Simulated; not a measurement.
**TiO2: relaxing cell and atoms**

Aim: for TiO2, one run (relaxing cell and atoms).

Method: DFT PBE, scalar-relativistic, plane waves, PAW.

**Experimental background.**

“Phonon quarticity induced by changes in phonon-tracked hybridization during lattice expansion and its stabilization of rutile TiO2”, 2015, arxiv:1502.04667 quotes, for a powder of TiO2 at 300 K: lattice constant a 4.592 Å; lattice constant c 2.958 Å.

The runs below are set against these values where they give the same quantity.

## (1) Starting point

The structure is tetragonal, space group P4_2/mnm (No. 136). The conventional cell has a = 4.600 Å, b = 4.600 Å, c = 2.960 Å, α = 90.00°, β = 90.00°, γ = 90.00°. Around Ti (site symmetry mmm) lie 6 O at 1.95 to 1.98 Å. O (site symmetry m2m) has 3 Ti at 1.95 to 1.98 Å as nearest neighbours.

Coordinates:

```cif
data_structure
_symmetry_space_group_name_H-M 'P 1'
_symmetry_Int_Tables_number 1
_cell_length_a 4.6000
_cell_length_b 4.6000
_cell_length_c 2.9600
_cell_angle_alpha 90.000
_cell_angle_beta 90.000
_cell_angle_gamma 90.000
_cell_volume 62.63
loop_
_atom_site_label
_atom_site_type_symbol
_atom_site_fract_x
_atom_site_fract_y
_atom_site_fract_z
_atom_site_occupancy
Ti1 Ti 0.00000 0.00000 0.00000 1
Ti2 Ti 0.50000 0.50000 0.50000 1
O1 O 0.30500 0.30500 0.00000 1
O2 O 0.69500 0.69500 0.00000 1
O3 O 0.80500 0.19500 0.50000 1
O4 O 0.19500 0.80500 0.50000 1
```

## (2) Relaxing cell and atoms: TiO2, no spin

input.yaml

```yaml
crystal:
  lattice:
    - [4.6, 0.0, 0.0]
    - [0.0, 4.6, 0.0]
    - [0.0, 0.0, 2.96]
  atoms:
    - { symbol: Ti, position: [0.0, 0.0, 0.0] }
    - { symbol: Ti, position: [0.5, 0.5, 0.5] }
    - { symbol: O, position: [0.305, 0.305, 0.0] }
    - { symbol: O, position: [-0.305, -0.305, 0.0] }
    - { symbol: O, position: [0.805, 0.195, 0.5] }
    - { symbol: O, position: [0.195, 0.805, 0.5] }
scf:
  occupations: { method: gaussian, width: 0.02 }
output:
  forces: true
  stress: true
  eigenvalues: true
hamiltonian:
  xc: pbe
kpoints:
  mp_grid: { grid: [6, 6, 8] }
relax:
  f_tol: 0.01
  max_steps: 60
  cell: { stress_tol: 0.05 }
```

Command:

```console
$ dft run input.yaml --threads 3 --pin off --max-ram 8192MiB --backend cpu --events-out ev --progress --plain --runs-dir out
```

Standard output:

```text
Warning: RAYON_NUM_THREADS=3 ignored (pool sized by the plan → 3); use --threads N
Engine: dft, aarch64-unknown-linux-gnu
Pseudopotentials: kind: paw
Pseudopotential: Ti, paw, valence charge 12, recommended cutoff 420 eV (normal), Ti.paw
Pseudopotential: O, paw, valence charge 6, recommended cutoff 420 eV (normal), O.paw
Functional definition: PBE
  parameter kappa = 0.804
  parameter beta = 0.06672455060314922
  exchange = pbe_x(kappa = kappa, mu = beta*pi^2/3)
  correlation = pbe_c(beta = beta)
Crystal: 6 atoms, lattice volume = 62.634 Å³
Basis set: ecut = 420 eV, 1217 PW (Γ), exchange–correlation on 64×64×40 points (8 copies of the dense FFT grid, shifted against one another)
Bands: 30, of which v1, the nominal top of the filled ones, is band 24 counted from 1 (23 counted from 0)
Symmetry: 16 space group operations
Space group: P42/mnm (ITA 136), of the structure as read, at distance tolerance 4.0e-5 Å
k-points: 50 of 288
Non-local potential: Ti, projectors of the file, l = 0: 3, l = 1: 2, l = 2: 3, l = 3: 1
Non-local potential: O, projectors of the file, l = 0: 2, l = 1: 2, l = 2: 1
PAW form: soft (Blöchl's): semilocal exchange-correlation on the pseudo side does not see the compensation charge
PAW one-centre angular grid: Ti, 590 points (default); XC on 64 Gauss nodes
PAW one-centre angular grid: O, 110 points (default); XC on 64 Gauss nodes
Initial density: superposition of atomic densities (neutral atoms: chi_scale 0, normalization atom), corrected by the library's trained network
Initial wavefunctions: pseudopotential atomic-orbital guess
Functional: x = pbe(κ = 0.804, μ = 0.2195149727645171), c = pbe(β = 0.06672455060314922)
SCF iter   1: F=—  HF=-7277.286206 eV  |F-HF|=—  |Δ(HF+E_count)|=         —  Δρ=2.16e-3  dr2=1.79e-3  ethr=1.77e-3  ⟨swp⟩=5.7  Hψ=6152  notcnv=0
preconditioner: auto → Resta (q_TF=auto, 2.610 Å⁻¹)  ε∞=9.0  [insulator: Δε(μ)=1.869 eV  Ē_g=9.404 eV  σ=0.020 eV  W_gap=1.00  n_scr=18 (ndim 8)  ℏωp=26.5 eV  f_vac=0.019  D(μ)=0.00/eV (n_scr^D=0)  ε∞_Penn≈9.0]
SCF iter   2: F=—  HF=-7277.286932 eV  |F-HF|=—  |Δ(HF+E_count)|=   7.27e-4  Δρ=1.30e-3  dr2=5.56e-4  ethr=3.73e-6  ⟨swp⟩=2.6  Hψ=3022  notcnv=0  defer=73
SCF iter   3: F=—  HF=-7277.287174 eV  |F-HF|=—  |Δ(HF+E_count)|=   2.42e-4  Δρ=6.42e-4  dr2=1.47e-4  ethr=1.16e-6  ⟨swp⟩=2.0  Hψ=2244  notcnv=0  defer=73
SCF iter   4: F=—  HF=-7277.287319 eV  |F-HF|=—  |Δ(HF+E_count)|=   1.44e-4  Δρ=2.27e-4  dr2=2.37e-5  ethr=3.07e-7  ⟨swp⟩=2.6  Hψ=2280  notcnv=0  defer=73
SCF iter   5: F=—  HF=-7277.287321 eV  |F-HF|=—  |Δ(HF+E_count)|=   2.36e-6  Δρ=4.58e-5  dr2=1.38e-6  ethr=4.93e-8  ⟨swp⟩=2.1  Hψ=2086  notcnv=0  defer=73
SCF iter   6: F=-7277.287322 eV  HF=-7277.287322 eV  |F-HF|=3.27e-8  |Δ(HF+E_count)|=   6.10e-7  Δρ=8.29e-6  dr2=6.77e-8  ethr=2.08e-10  ⟨swp⟩=6.1  Hψ=6573  notcnv=0
SCF 1 converged in 6 iterations: F = -7277.287322 eV  dr2 = 6.77e-8
relax step   1: F+E_penalty+E_count = -7277.28732174 eV  Δ(F+E_penalty+E_count) = +0.000e0 eV  max|allowed force component| = 5.912e-2 eV/Å  Δτ_max = 0.0000 Å  P = +4.372 GPa  Ω = 62.634 Å³  (6 SCF iters, dr2 threshold 1.00e-7 eV, accepted)
Crystal: 6 atoms, lattice volume = 63.483 Å³
Basis set: ecut = 420 eV, 1241 PW (Γ), exchange–correlation on 64×64×40 points (8 copies of the dense FFT grid, shifted against one another)
Initial density: handed on by an earlier stage of this run
Initial wavefunctions: those handed on with the density
iter 1 solved again at ethr=9.53e-6 eV; its pass at ethr=3.10e-3 eV (dr2=4.57e-3 eV) is discarded
SCF iter   1: F=—  HF=-7277.299774 eV  |F-HF|=—  |Δ(HF+E_count)|=         —  Δρ=2.96e-3  dr2=4.77e-3  ethr=9.53e-6  ⟨swp⟩=1.1  Hψ=8131  notcnv=0
preconditioner: auto → Resta (q_TF=auto, 2.604 Å⁻¹)  ε∞=9.0  [insulator: Δε(μ)=1.828 eV  Ē_g=9.322 eV  σ=0.020 eV  W_gap=1.00  n_scr=18 (ndim 8)  ℏωp=26.4 eV  f_vac=0.027  D(μ)=0.00/eV (n_scr^D=0)  ε∞_Penn≈9.0]
SCF iter   2: F=—  HF=-7277.299028 eV  |F-HF|=—  |Δ(HF+E_count)|=   7.46e-4  Δρ=1.52e-3  dr2=1.53e-3  ethr=9.53e-6  ⟨swp⟩=2.0  Hψ=2600  notcnv=0
SCF iter   3: F=—  HF=-7277.298824 eV  |F-HF|=—  |Δ(HF+E_count)|=   2.03e-4  Δρ=5.69e-4  dr2=2.42e-4  ethr=3.18e-6  ⟨swp⟩=2.0  Hψ=2378  notcnv=0
SCF iter   4: F=—  HF=-7277.298845 eV  |F-HF|=—  |Δ(HF+E_count)|=   2.12e-5  Δρ=1.72e-4  dr2=2.76e-5  ethr=5.05e-7  ⟨swp⟩=2.4  Hψ=2245  notcnv=0
SCF iter   5: F=—  HF=-7277.298855 eV  |F-HF|=—  |Δ(HF+E_count)|=   9.22e-6  Δρ=3.68e-5  dr2=9.25e-7  ethr=5.76e-8  ⟨swp⟩=2.0  Hψ=2206  notcnv=0
SCF iter   6: F=-7277.298856 eV  HF=-7277.298856 eV  |F-HF|=2.89e-8  |Δ(HF+E_count)|=   1.07e-6  Δρ=8.61e-6  dr2=6.02e-8  ethr=1.25e-9  ⟨swp⟩=5.0  Hψ=5894  notcnv=0
SCF 2 converged in 6 iterations: F = -7277.298856 eV  dr2 = 6.02e-8
relax step   2: F+E_penalty+E_count = -7277.29885575 eV  Δ(F+E_penalty+E_count) = -1.153e-2 eV  max|allowed force component| = 2.934e-2 eV/Å  Δτ_max = 0.0031 Å  P = +1.146 GPa  Ω = 63.483 Å³  energy of the carried Pulay correction = -3.873e-3 eV  (6 SCF iters, dr2 threshold 6.00e-7 eV, accepted)
Crystal: 6 atoms, lattice volume = 63.825 Å³
iter 1 solved again at ethr=1.30e-6 eV; its pass at ethr=3.10e-3 eV (dr2=6.23e-4 eV) is discarded
SCF iter   1: F=—  HF=-7277.298810 eV  |F-HF|=—  |Δ(HF+E_count)|=         —  Δρ=9.92e-4  dr2=5.25e-4  ethr=1.30e-6  ⟨swp⟩=2.0  Hψ=8020  notcnv=0
preconditioner: auto → Resta (q_TF=auto, 2.602 Å⁻¹)  ε∞=9.0  [insulator: Δε(μ)=1.843 eV  Ē_g=9.300 eV  σ=0.020 eV  W_gap=1.00  n_scr=18 (ndim 8)  ℏωp=26.3 eV  f_vac=0.025  D(μ)=0.00/eV (n_scr^D=0)  ε∞_Penn≈9.0]
SCF iter   2: F=—  HF=-7277.298764 eV  |F-HF|=—  |Δ(HF+E_count)|=   4.61e-5  Δρ=5.05e-4  dr2=1.73e-4  ethr=1.09e-6  ⟨swp⟩=2.0  Hψ=2300  notcnv=0
SCF iter   3: F=—  HF=-7277.298743 eV  |F-HF|=—  |Δ(HF+E_count)|=   2.15e-5  Δρ=2.08e-4  dr2=3.03e-5  ethr=3.61e-7  ⟨swp⟩=2.1  Hψ=1863  notcnv=0
SCF iter   4: F=—  HF=-7277.298743 eV  |F-HF|=—  |Δ(HF+E_count)|=   2.39e-7  Δρ=6.87e-5  dr2=3.95e-6  ethr=6.31e-8  ⟨swp⟩=2.5  Hψ=2315  notcnv=0
SCF iter   5: F=-7277.298745 eV  HF=-7277.298744 eV  |F-HF|=1.67e-7  |Δ(HF+E_count)|=   1.55e-6  Δρ=1.51e-5  dr2=1.72e-7  ethr=1.25e-9  ⟨swp⟩=2.8  Hψ=5229  notcnv=0
SCF 3 converged in 5 iterations: F = -7277.298745 eV  dr2 = 1.72e-7
relax step   3: F+E_penalty+E_count = -7277.29874455 eV  Δ(F+E_penalty+E_count) = +1.112e-4 eV  max|allowed force component| = 1.475e-2 eV/Å  Δτ_max = 0.0025 Å  P = -0.057 GPa  Ω = 63.825 Å³  energy of the carried Pulay correction = -5.419e-3 eV  (5 SCF iters, dr2 threshold 6.00e-7 eV, accepted)
[... 8 lines left out ...]
relax step   4: F+E_penalty+E_count = -7277.29877274 eV  Δ(F+E_penalty+E_count) = -2.819e-5 eV  max|allowed force component| = 1.210e-2 eV/Å  Δτ_max = 0.0003 Å  P = -0.057 GPa  Ω = 63.840 Å³  energy of the carried Pulay correction = -5.484e-3 eV  (4 SCF iters, dr2 threshold 2.90e-7 eV, accepted)
[... 9 lines left out ...]
relax step   5: F+E_penalty+E_count = -7277.29879727 eV  Δ(F+E_penalty+E_count) = -2.452e-5 eV  max|allowed force component| = 1.109e-4 eV/Å  Δτ_max = 0.0009 Å  P = +0.001 GPa  Ω = 63.845 Å³  energy of the carried Pulay correction = -5.508e-3 eV  (5 SCF iters, dr2 threshold 8.19e-8 eV, accepted)
[... 10 lines left out ...]
relax step   6: F+E_penalty+E_count = -7277.30510658 eV  Δ(F+E_penalty+E_count) = -6.309e-3 eV  max|allowed force component| = 1.885e-4 eV/Å  Δτ_max = 0.0000 Å  P = +0.176 GPa  Ω = 63.845 Å³  stress off target by 2.11e-1 GPa  SCF on the basis re-selected at this cell (its energy is not comparable with the rows above)  (6 SCF iters)
[... 9 lines left out ...]
relax step   7: F+E_penalty+E_count = -7277.30489124 eV  Δ(F+E_penalty+E_count) = +2.153e-4 eV  max|allowed force component| = 1.617e-4 eV/Å  Δτ_max = 0.0002 Å  P = +0.009 GPa  Ω = 63.901 Å³  energy of the carried Pulay correction = -2.563e-4 eV  (4 SCF iters, dr2 threshold 1.12e-7 eV, accepted)
iter 1 solved again at ethr=9.41e-9 eV; its pass at ethr=3.10e-3 eV (dr2=4.52e-6 eV) is discarded
SCF iter   1: F=—  HF=-7277.305135 eV  |F-HF|=—  |Δ(HF+E_count)|=         —  Δρ=1.54e-5  dr2=9.33e-8  ethr=9.41e-9  ⟨swp⟩=3.1  Hψ=10300  notcnv=0
preconditioner: auto → Resta (q_TF=auto, 2.601 Å⁻¹)  ε∞=9.0  [insulator: Δε(μ)=1.860 eV  Ē_g=9.304 eV  σ=0.020 eV  W_gap=1.00  n_scr=18 (ndim 8)  ℏωp=26.3 eV  f_vac=0.024  D(μ)=0.00/eV (n_scr^D=0)  ε∞_Penn≈9.0]
SCF iter   2: F=—  HF=-7277.305164 eV  |F-HF|=—  |Δ(HF+E_count)|=   2.87e-5  Δρ=9.60e-6  dr2=4.37e-8  ethr=1.94e-10  ⟨swp⟩=2.1  Hψ=2693  notcnv=0
SCF iter   3: F=—  HF=-7277.305164 eV  |F-HF|=—  |Δ(HF+E_count)|=   2.90e-8  Δρ=2.51e-6  dr2=2.84e-9  ethr=9.10e-11  ⟨swp⟩=2.1  Hψ=2119  notcnv=0
SCF iter   4: F=—  HF=-7277.305164 eV  |F-HF|=—  |Δ(HF+E_count)|=   1.63e-9  Δρ=1.60e-6  dr2=9.66e-10  ethr=5.92e-12  ⟨swp⟩=3.0  Hψ=3067  notcnv=0
SCF iter   5: F=—  HF=-7277.305164 eV  |F-HF|=—  |Δ(HF+E_count)|=  3.34e-10  Δρ=1.02e-6  dr2=5.93e-10  ethr=2.01e-12  ⟨swp⟩=2.0  Hψ=2300  notcnv=0
SCF iter   6: F=-7277.305164 eV  HF=-7277.305164 eV  |F-HF|=4.55e-12  |Δ(HF+E_count)|=  8.28e-11  Δρ=2.50e-7  dr2=4.72e-11  ethr=1.00e-12  ⟨swp⟩=3.1  Hψ=5527  notcnv=0
SCF 8 converged in 6 iterations: F = -7277.305164 eV  dr2 = 4.72e-11
relax step   8: F+E_penalty+E_count = -7277.30516391 eV  Δ(F+E_penalty+E_count) = -2.727e-4 eV  max|allowed force component| = 1.856e-4 eV/Å  Δτ_max = 0.0000 Å  P = +0.012 GPa  Ω = 63.901 Å³  stress off target by 1.66e-2 GPa  SCF on the basis re-selected at this cell (its energy is not comparable with the rows above)  (6 SCF iters)
basis re-selected at this cell: Δ(F+E_penalty+E_count) = -2.727e-4 eV, ΔP = +0.003 GPa vs the last step (what re-selecting the basis moved, of the pressure what is left beyond the Pulay correction that the steps carried, after the strain that the cell walked since its last selection, with what the two solves' SCF thresholds leave and, on support functions, any second-order correction that the steps lacked; it is no measure of the basis error at this ecutwfc). This SCF's stress stands 1.66e-2 GPa from its target on what of the cell is left free (relax.cell.stress_tol is 5.00e-2 GPa) and its largest allowed force component is 1.86e-4 eV/Å (relax.f_tol is 1.00e-2 eV/Å): within both
SCF converged after 6 iterations
Free energy (F): -7277.305164 eV
Harris-Foulkes:  -7277.305164 eV  (|F-HF|=4.55e-12)
Internal energy: -7277.305164 eV  (E = F + TS)
E sigma→0 (E₀):  -7277.305164 eV
Fermi energy:    9.691337 eV
--- Per-component energies (eV) ---
  E_band       = -406.861871
  E_kinetic    = 1244.039862
  E_local      = -3130.403099  (includes V_loc(G=0)·N_el)
  E_nonlocal   = 196.260886
  E_hartree    = 1190.691658
  E_xc         = -492.100798
  E_vxc        = -623.173312  (∫ρ·V_xc dr)
  E_paw        = -2721.453498  (= ΣΔE_a)
  E_vpaw       = -474.979993  (= ΣTr[D̂ρ^β])
  E_aug_tail   = 0.010243  (compensation charges beyond the density's cutoff)
  E_ewald      = -3564.350419
  E_smearing   = -0.000000  (= −TS)
  E_closure    = 0.000000  (closes the sum)
  Σ components = -7277.305164   (vs F -7277.305164, Δ=0.00e0)
--- Forces (eV/Å), atoms counted from 1 ---
  atom   1  Ti     0.00000000    -0.00000000     0.00000000
  atom   2  Ti    -0.00000000     0.00000000     0.00000000
  atom   3  O     -0.00018559    -0.00018559     0.00000000
  atom   4  O      0.00018559     0.00018559     0.00000000
  atom   5  O     -0.00018559     0.00018559     0.00000000
  atom   6  O      0.00018559    -0.00018559     0.00000000
  max |Σ_I F_I| component: 2.30e-18 eV/Å
--- Stress (GPa, compression-positive) ---
        0.016621       0.000000       0.000000
        0.000000       0.016621       0.000000
        0.000000       0.000000       0.003458
  P = ⅓ Tr σ = 0.0122 GPa (0.122 kbar)
--- Band table (eV; the first three rows and the last of 50) ---
  k-point 0: bands = ["-48.1376", "-48.1228", "-24.4353", "-24.4353", "-24.2841", "-24.2841", "-24.2427", "-24.2123", "-9.3139", "-8.1842", "-7.4964", "-7.4964", "3.1223", "3.5575", "4.0270", "5.0560", "5.0560", "6.2580", "6.2580", "6.8794", "8.1005", "8.3346", "8.3346", "8.7615", "10.6211", "10.9059", "11.1741", "11.2500", "11.2500", "13.0014"]
  k-point 1: bands = ["-48.1313", "-48.1176", "-24.4189", "-24.4189", "-24.3067", "-24.2810", "-24.2810", "-24.2795", "-9.1566", "-8.0953", "-7.5686", "-7.5686", "3.3457", "3.7257", "4.2040", "4.8821", "4.8821", "6.4212", "6.5684", "6.5684", "7.4836", "8.0344", "8.0344", "8.6980", "10.9800", "11.0474", "11.0684", "11.4384", "11.4384", "13.1169"]
  k-point 2: bands = ["-48.1159", "-48.1054", "-24.4583", "-24.4388", "-24.3773", "-24.3773", "-24.2753", "-24.2753", "-8.7498", "-7.9021", "-7.7423", "-7.7423", "3.9154", "4.1324", "4.7209", "4.7603", "4.7603", "5.5315", "6.3636", "7.0273", "7.0273", "7.3200", "7.3200", "8.3551", "10.9651", "11.2875", "11.5666", "11.8513", "11.8513", "12.7631"]
  k-point 49: bands = ["-48.0909", "-48.0909", "-24.6608", "-24.6608", "-24.3009", "-24.3009", "-24.2872", "-24.2872", "-8.0708", "-8.0708", "-7.7860", "-7.7860", "4.2020", "4.2020", "4.3036", "4.3036", "5.3278", "5.3278", "6.0564", "6.0564", "7.5537", "7.5537", "8.0955", "8.0955", "11.3173", "11.3173", "11.9313", "11.9313", "11.9665", "11.9665"]
--- Relaxed structure (6 steps of the walk, 6 accepted, 2 SCFs on fresh bases) ---
  F+E_penalty+E_count = -7277.30516391 eV   max|allowed force component| = 1.856e-4 eV/Å   (the final SCF, on the basis selected at the relaxed cell)
  cell:  # Å, volume = 63.9013 Å³
    - [4.6432606253417665, -1.1154048541608437e-34, 0.0]
    - [3.06736334894232e-34, 4.6432606253417665, 0.0]
    - [0.0, 0.0, 2.963899925623215]
  atoms:
    - { symbol: Ti, position: [-1.276687340789097e-20, -2.553374681578186e-20, 0.0] }
    - { symbol: Ti, position: [0.49999999999999994, 0.49999999999999994, 0.49999999999999994] }
    - { symbol: O, position: [0.3051302093814527, 0.3051302093814527, 0.0] }
    - { symbol: O, position: [-0.3051302093814527, -0.3051302093814527, 0.0] }
    - { symbol: O, position: [0.8051302093814527, 0.19486979061854728, 0.49999999999999994] }
    - { symbol: O, position: [0.19486979061854728, 0.8051302093814527, 0.49999999999999994] }
```

Run time: 27 s. Hardware: 3 threads of Arm Neoverse N1, shared host; peak memory 0.4 GiB.

Step by step:

| step | energy from step 1 (eV/cell) | largest force component (eV/Å) | pressure (GPa) | volume (Å³) |
| --- | --- | --- | --- | --- |
| 1 | 0.0000 | 0.0591 | 4.37 | 62.63 |
| 2 | -0.0115 | 0.0293 | 1.15 | 63.48 |
| 3 | -0.0114 | 0.0147 | -0.06 | 63.83 |
| 4 | -0.0115 | 0.0121 | -0.06 | 63.84 |
| 5 | -0.0115 | 0.0001 | 0.00 | 63.84 |
| 6 | -0.0178 | 0.0002 | 0.18 | 63.84 |
| 7 | -0.0176 | 0.0002 | 0.01 | 63.90 |
| 8 | -0.0178 | 0.0002 | 0.01 | 63.90 |

Step 1 is the start. Steps 6, 8 each repeat the geometry before them on a plane-wave basis chosen anew, so the energy can jump there without any move.

|  | before | after | change |
| --- | --- | --- | --- |
| a (Å) | 4.600 | 4.643 | +0.9 % |
| b (Å) | 4.600 | 4.643 | +0.9 % |
| c (Å) | 2.960 | 2.964 | +0.1 % |
| volume (Å³/atom) | 10.44 | 10.65 | +2.0 % |
| shortest distance (Å) | 1.949 | 1.958 | +0.4 % |
| space group (0.01 Å) | P4_2/mnm | P4_2/mnm | same |

The run keeps the 16 symmetry operations of the start, so it could not have lowered the symmetry.

## (3) Summary of results

| step | volume (Å³/atom) | pressure (GPa) | energy (eV) | gap on the mesh (eV) | time |
| --- | --- | --- | --- | --- | --- |
| 2 | 10.65 | 0.0 | -7277.305 | 1.86 | 27 s |

| quantity | value |
| --- | --- |
| relaxed cell, step 2 | a = 4.643 Å, b = 4.643 Å, c = 2.964 Å, α = 90.00°, β = 90.00°, γ = 90.00° |

What this shows: A measured lattice constant a of TiO2 is 4.592 Å (300 K; powder; quoted in “Phonon quarticity induced by changes in phonon-tracked hybridization during lattice expansion and its stabilization of rutile TiO2”, 2015, arxiv:1502.04667); the calculated 4.643 Å misses it by +1.1 %. 3 values of this kind are on record in papers (4.592 to 4.594 Å); this one was drawn at random among those near their median. A measured lattice constant c of TiO2 is 2.958 Å (300 K; powder; quoted in “Phonon quarticity induced by changes in phonon-tracked hybridization during lattice expansion and its stabilization of rutile TiO2”, 2015, arxiv:1502.04667); the calculated 2.964 Å misses it by +0.2 %. 2 values of this kind are on record in papers (2.958 to 2.959 Å); this one was drawn at random among those near their median. That is the cell relaxed with PBE, without thermal expansion or zero-point motion.

The gaps are Kohn-Sham values of a semilocal functional, not quasiparticle or optical gaps. Such gaps usually fall short of the measured ones.
